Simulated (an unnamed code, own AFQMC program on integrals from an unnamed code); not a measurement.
# ZrC+ (quartet): AFQMC on the coupled-cluster ladder, def2-SVP, part 2 of 2

unnamed code, Gaussian basis, and an in-house AFQMC program on its integrals; all values are calculated; def2-SVP, frozen cores. The steps go on from the part before.

## Step 10: CCSD(T) on UHF

in.yaml reads:

```yaml
crystal:
  periodic: [false, false, false]
  atoms:
    - {symbol: Zr, position_ang: [0.000000, 0.000000, 0.000000]}
    - {symbol: C, position_ang: [0.000000, 0.000000, 1.754600]}
basis:
  gaussian: {orbitals: def2-TZVPP}
total_charge: 1
magnetization: {spin_polarized: true, initial_magnetization: 3}
correlation: {method: ccsd_t, electrons: outside_noble_gas}
```

Command:

```sh
$ dft run in.yaml --threads 1 --pin off --events-out ev --progress --plain --max-ram 1843MiB
```

Log, shortened:

```text
Functional definition: HF
  name "HF"
  cite "Fock, Z. Phys. 61, 126 (1930) doi:10.1007/BF01340294"
  parent pbe
[...]
577 factors; integrals over basis functions are off by at most 6.5e-4 eV
[...]
mean field -2284.86590524 eV, -83.9672732798 hartree, gradient 3.3e-6 eV, S^2 3.843392; 26 other end points of the search recorded, 0 dependent functions left out
determinant -2284.86590524 eV, -83.9672732798 hartree, with singles and doubles -2289.84356431 eV, -84.1501988766 hartree
determinant -2284.78510641 eV, -83.9643039777 hartree, with singles and doubles -2289.79033388 eV, -84.1482426945 hartree
determinant -2284.28722797 eV, -83.9460072824 hartree, with singles and doubles -2289.37924191 eV, -84.1331353434 hartree
determinant -2284.16087587 eV, -83.9413639284 hartree, with singles and doubles -2288.98672921 eV, -84.1187107675 hartree
[...]
determinant -2281.71781465 eV, -83.8515830843 hartree, with singles and doubles -2286.09224511 eV, -84.0123404389 hartree
determinant -2284.86590524 eV, -83.9672732798 hartree, with singles and doubles -2289.79782964 eV, -84.1485181585 hartree
determinant -2284.78510641 eV, -83.9643039777 hartree, with singles and doubles -2289.74016209 eV, -84.1463989150 hartree
determinant -2284.28722797 eV, -83.9460072824 hartree, with singles and doubles -2289.32240280 eV, -84.1310465445 hartree
5 core orbitals not correlated: weight in the atoms' cores, before any rotation towards them, 0.975 or more for the frozen orbitals, at most 0.017 for the correlated occupied ones
reference -2284.86590524 eV, -83.9672732798 hartree; 5, 2 occupied and 77, 80 virtual orbitals, 577 factors
second order -4.48988633 eV of doubles, -0.00000000 eV of singles
cycle   1  -4.93192160 eV  change    2.8e-6 eV  update   4.2e-6
perturbative correction -0.30095021 eV, -0.0110597161 hartree
Total energy: -2290.09877705 eV, -84.1595777717 hartree
```

Run time: 49 s. Hardware: 1 thread of Arm Neoverse V1, shared host; peak memory 0.41 GiB.

From the report: ⟨S²⟩ of the determinant 3.843 (pure quartet: 3.75); correlation -5.2329 eV; T1 0.047; largest double amplitude 0.05.

## Step 11: CCSD(T) on UHF

in.yaml: that of step 10 with these lines changed.

```diff
@@ -6,3 +6,3 @@
 basis:
-  gaussian: {orbitals: def2-TZVPP}
+  gaussian: {orbitals: "def2-QZVPP.json"}
 total_charge: 1
```

Launched as before.

Log, shortened:

```text
Functional definition: HF
  name "HF"
  cite "Fock, Z. Phys. 61, 126 (1930) doi:10.1007/BF01340294"
  parent pbe
[...]
856 factors; integrals over basis functions are off by at most 1.3e-3 eV
[...]
mean field -2284.97596071 eV, -83.9713177438 hartree, gradient 2.1e-6 eV, S^2 3.842445; 27 other end points of the search recorded, 0 dependent functions left out
determinant -2284.97596071 eV, -83.9713177438 hartree, with singles and doubles -2290.21814081 eV, -84.1639643092 hartree
determinant -2284.89683183 eV, -83.9684098111 hartree, with singles and doubles -2290.17399673 eV, -84.1623420443 hartree
determinant -2284.40165607 eV, -83.9502124377 hartree, with singles and doubles -2289.75638628 eV, -84.1469951432 hartree
determinant -2284.26757500 eV, -83.9452850490 hartree, with singles and doubles -2289.34802073 eV, -84.1319879859 hartree
[...]
determinant -2281.83683711 eV, -83.8559570791 hartree, with singles and doubles -2286.47209687 eV, -84.0262997336 hartree
determinant -2284.97596071 eV, -83.9713177438 hartree, with singles and doubles -2290.11976257 eV, -84.1603489756 hartree
determinant -2284.89683183 eV, -83.9684098111 hartree, with singles and doubles -2290.06551486 eV, -84.1583554088 hartree
determinant -2284.40165607 eV, -83.9502124377 hartree, with singles and doubles -2289.64461862 eV, -84.1428877574 hartree
5 core orbitals not correlated: weight in the atoms' cores, before any rotation towards them, 0.975 or more for the frozen orbitals, at most 0.017 for the correlated occupied ones
reference -2284.97596071 eV, -83.9713177438 hartree; 5, 2 occupied and 128, 131 virtual orbitals, 856 factors
second order -4.76456658 eV of doubles, -0.00000000 eV of singles
cycle   1  -5.14379824 eV  change    3.6e-6 eV  update   4.3e-6
perturbative correction -0.32638848 eV, -0.0119945554 hartree
Total energy: -2290.44614743 eV, -84.1723433979 hartree
```

Run time: 3.7 min. Hardware: 1 thread of Arm Neoverse V1, shared host; peak memory 1.6 GiB.

From the report: ⟨S²⟩ of the determinant 3.842 (pure quartet: 3.75); correlation -5.4702 eV; T1 0.047; largest double amplitude 0.04.

## Step 12: Phaseless AFQMC, CISD trial on UHF

It reads the integrals that the CCSD(T) run on this determinant wrote.

Command:

```sh
$ afqmc ham --method phaseless --trial cisd --walkers 60 --populations 1 --least-time 40 --time-step 0.005 --steps-per-block 50 --equilibration-blocks 40 --max-blocks 300 --target-error 0.00032 --factor-cut 1e-05 --start spin_pure --seed 6060 --release-times 0.24,0.6,1.2,2,3,4.2 --release-step 0.04 --release-every 4 --taylor-order 6
```

Log:

```text
orbitals 40  electrons 5 2  factors 338 of 474
reference energy -83.90563887 Eh
CCSD correlation -0.15555599 Eh in 20 cycles, weight of the determinant in the CISD state 0.8663
energy of the start -84.058134 Eh
 block  time / (1/Eh)  mean weight  energy / Eh
     1     0.250  0.9996  -84.059204
     2     0.500  1.0013  -84.061240
     3     0.750  0.9992  -84.062338
     4     1.000  1.0002  -84.065014
     5     1.250  0.9998  -84.066058
     6     1.500  1.0013  -84.067243
     7     1.750  1.0006  -84.067136
     8     2.000  0.9988  -84.069011
     9     2.250  1.0022  -84.076828
    10     2.500  0.9989  -84.078614
    17     4.250  1.0004  -84.066035
    25     6.250  1.0001  -84.068615
    33     8.250  1.0013  -84.075221
    41    10.250  1.0003  -84.067802
    49    12.250  0.9997  -84.066314
    57    14.250  0.9985  -84.065344
    65    16.250  0.9988  -84.076050
    73    18.250  0.9999  -84.064319
    81    20.250  1.0024  -84.067939
    89    22.250  0.9996  -84.070503
    97    24.250  1.0015  -84.067093
   105    26.250  1.0003  -84.067211
   113    28.250  1.0011  -84.066677
   121    30.250  1.0036  -84.074122
   129    32.250  1.0001  -84.077928
   137    34.250  1.0010  -84.068645
   145    36.250  1.0001  -84.070936
   153    38.250  1.0016  -84.066301
   161    40.250  1.0013  -84.071146
   169    42.250  0.9997  -84.069534
   177    44.250  0.9998  -84.064237
   185    46.250  1.0015  -84.065213
   193    48.250  0.9985  -84.063805
   201    50.250  0.9998  -84.068359
   209    52.250  1.0009  -84.062412
   217    54.250  1.0004  -84.071972
   225    56.250  0.9975  -84.064934
   233    58.250  0.9982  -84.064899
   241    60.250  1.0003  -84.076756
   249    62.250  1.0001  -84.071763
   257    64.250  0.9994  -84.077012
   265    66.250  1.0008  -84.071814
   273    68.250  1.0016  -84.067800
   281    70.250  1.0031  -84.071609
   289    72.250  1.0007  -84.063745
   297    74.250  0.9981  -84.075755
   305    76.250  0.9982  -84.066770
   313    78.250  1.0013  -84.065677
   321    80.250  0.9981  -84.070138
   329    82.250  1.0062  -84.138700
   337    84.250  1.0026  -84.067994
blocks merged  error / Eh  count
     1  0.000368  300
     2  0.000437  150
     4  0.000491  75
     8  0.000538  37
    16  0.000630  18
    32  0.000811  9
released: time / (1/Eh)  energy / Eh  error  mean overlap
  0.24  -84.070276  0.000592  0.9907
  0.60  -84.070497  0.000444  0.9915
  1.20  -84.070800  0.000440  0.9800
  2.00  -84.070333  0.000726  0.9724
  3.00  -84.070839  0.000783  0.9422
  4.20  -84.069445  0.000946  0.9970
energy -84.069124 +/- 0.000630 Eh
```

Energy -2287.6374 ± 0.0172 eV. Caveats: constraint bias not in the error; error above the target. The error still grows with block length (0.0146 to 0.0221 eV), so the bar may be too small.

## Step 13: Phaseless AFQMC, single-determinant trial on UHF

It reads the integrals that the CCSD(T) run on this determinant wrote.

Command:

```sh
$ afqmc ham --method phaseless --trial hf --walkers 120 --populations 1 --least-time 40 --time-step 0.005 --steps-per-block 20 --equilibration-blocks 160 --max-blocks 600 --target-error 0.0009600000000000001 --factor-cut 1e-05 --start spin_pure --seed 184 --taylor-order 6
```

Log:

```text
orbitals 40  electrons 5 2  factors 338 of 474
reference energy -83.90563887 Eh
CCSD correlation -0.15555599 Eh in 20 cycles, weight of the determinant in the CISD state 0.8663
energy of the start -83.908400 Eh
 block  time / (1/Eh)  mean weight  energy / Eh
     1     0.100  1.0003  -83.936261
     2     0.200  1.0006  -83.957097
     3     0.300  1.0021  -83.974004
     4     0.400  1.0007  -83.999037
     5     0.500  1.0011  -84.009181
     6     0.600  1.0004  -84.016227
     7     0.700  1.0005  -84.014681
     8     0.800  1.0002  -84.024887
     9     0.900  0.9999  -84.037117
    10     1.000  0.9995  -84.042603
    20     2.000  0.9990  -84.094872
    39     3.900  0.9993  -84.089043
    58     5.800  0.9994  -84.081629
    77     7.700  0.9988  -84.061089
    96     9.600  1.0007  -84.083407
   115    11.500  1.0023  -84.082836
   134    13.400  0.9991  -84.056943
   153    15.300  0.9990  -84.047840
   172    17.200  1.0012  -84.049970
   191    19.100  1.0009  -84.060579
   210    21.000  1.0005  -84.083757
   229    22.900  1.0002  -84.075512
   248    24.800  1.0011  -84.067975
   267    26.700  0.9990  -84.060515
   286    28.600  0.9987  -84.047315
   305    30.500  0.9989  -84.080427
   324    32.400  0.9983  -84.084678
   343    34.300  1.0019  -84.086570
   362    36.200  0.9991  -84.052313
   381    38.100  0.9997  -84.085521
   400    40.000  1.0001  -84.057319
   419    41.900  1.0006  -84.071069
   438    43.800  0.9995  -84.068257
   457    45.700  0.9990  -84.063592
   476    47.600  0.9989  -84.048399
   495    49.500  1.0004  -84.077089
   514    51.400  1.0000  -84.096844
   533    53.300  0.9998  -84.055486
   552    55.200  1.0014  -84.068743
   571    57.100  0.9976  -84.057751
   590    59.000  0.9995  -84.042830
   609    60.900  0.9996  -84.078794
   628    62.800  0.9982  -84.092500
   647    64.700  1.0009  -84.106139
   666    66.600  1.0011  -84.102689
   685    68.500  1.0002  -84.038952
   704    70.400  1.0016  -84.054039
   723    72.300  1.0009  -84.083207
   742    74.200  1.0009  -84.055246
blocks merged  error / Eh  count
     1  0.000758  600
     2  0.001024  300
     4  0.001346  150
     8  0.001689  75
    16  0.002011  37
    32  0.002021  18
    64  0.001271  9
energy -84.067785 +/- 0.002021 Eh
```

Hardware: 1 thread of Arm Neoverse V1, shared host.

Energy -2287.6010 ± 0.0550 eV. Caveats: constraint bias not in the error; error above the target.

## Step 14: Free-projection AFQMC, CISD trial on UHF

It reads the integrals that the CCSD(T) run on this determinant wrote.

Command:

```sh
$ afqmc ham --method free --trial cisd --walkers 60 --time-step 0.03 --max-blocks 80 --target-error 0.00032 --factor-cut 1e-05 --seed 4846 --times 0,0.3,0.6,1.2,1.8,2.4,3.6,4.8,6 --taylor-order 8
```

Log:

```text
orbitals 40  electrons 5 2  factors 338 of 474
reference energy -83.90563887 Eh
CCSD correlation -0.15555599 Eh in 20 cycles, weight of the determinant in the CISD state 0.8663
repeat  energy at the last time / Eh  error
    10  -84.071312  0.002591
    20  -84.071630  0.001491
    30  -84.070308  0.001179
    40  -84.070619  0.000967
    50  -84.070621  0.000818
    60  -84.070623  0.000840
    70  -84.070154  0.000825
    80  -84.070050  0.000773
time / (1/Eh)  energy / Eh  error  mean overlap
  0.00  -84.061325  0.000148  1.1561
  0.30  -84.066348  0.000251  1.1566
  0.60  -84.068951  0.000278  1.1452
  1.20  -84.069570  0.000242  1.1542
  1.80  -84.070588  0.000331  1.1589
  2.40  -84.070434  0.000346  1.1838
  3.60  -84.071804  0.000447  1.1559
  4.80  -84.071505  0.000545  1.1319
  6.00  -84.070050  0.000773  1.2000
energy -84.070050 +/- 0.000773 Eh
```

Energy -2287.6626 ± 0.0210 eV. Caveats: remainder of the start not in the error; start is not spin pure; error above the target.

## Step 15: AFQMC on the ladder

On the UHF determinant, counted from CCSDT(Q) (a yardstick, not exact):

| level | energy (eV) | from CCSDT(Q) (kJ/mol) | statistical error (kJ/mol) |
| --- | --- | --- | --- |
| HF | -2283.1887 | +435.5 |  |
| MP2 | -2286.8778 | +79.6 |  |
| CCSD | -2287.4216 | +27.1 |  |
| CCSD(T) | -2287.6374 | +6.3 |  |
| CCSDT(Q) | -2287.7023 | 0.0 |  |
| Phaseless AFQMC, CISD trial, step 0.005, 60 walkers | -2287.6374 | +6.3 | 1.7 |
| Phaseless AFQMC, single-determinant trial, step 0.005, 120 walkers | -2287.6010 | +9.8 | 5.3 |
| Free-projection AFQMC, CISD trial, step 0.03, 60 walkers | -2287.6626 | +3.8 | 2.0 |

The functionals' totals stand on their own zeros and serve differences with other points: PBE -2300.730 eV; r2SCAN -2301.781 eV; PBE0 -2300.173 eV; B3LYP -2302.078 eV; wB97M-V -2299.027 eV; B2PLYP -2296.320 eV.

## Step 16: Outcome

What follows sums up all 2 parts.

```
                                                      quantity              value
                                  CCSD(T) on UHF from CCSDT(Q)        +6.3 kJ/mol
              Phaseless AFQMC, CISD trial on UHF from CCSDT(Q)  +6.3 ± 1.7 kJ/mol
Phaseless AFQMC, single-determinant trial on UHF from CCSDT(Q)  +9.8 ± 5.3 kJ/mol
        Free-projection AFQMC, CISD trial on UHF from CCSDT(Q)  +3.8 ± 2.0 kJ/mol
```

In words: On UHF the phaseless walk with the CISD trial lies +6.3 kJ/mol from CCSDT(Q), 4 times its error bar. Free projection has no constraint; at the last time it gives +3.8 ± 2.0 kJ/mol, and from a start that isn't spin pure other spins can mix in. Error bars are statistical and leave out the constraint, the time step and what remains of the start. Zr carries a core potential, and spin-orbit coupling is left out.
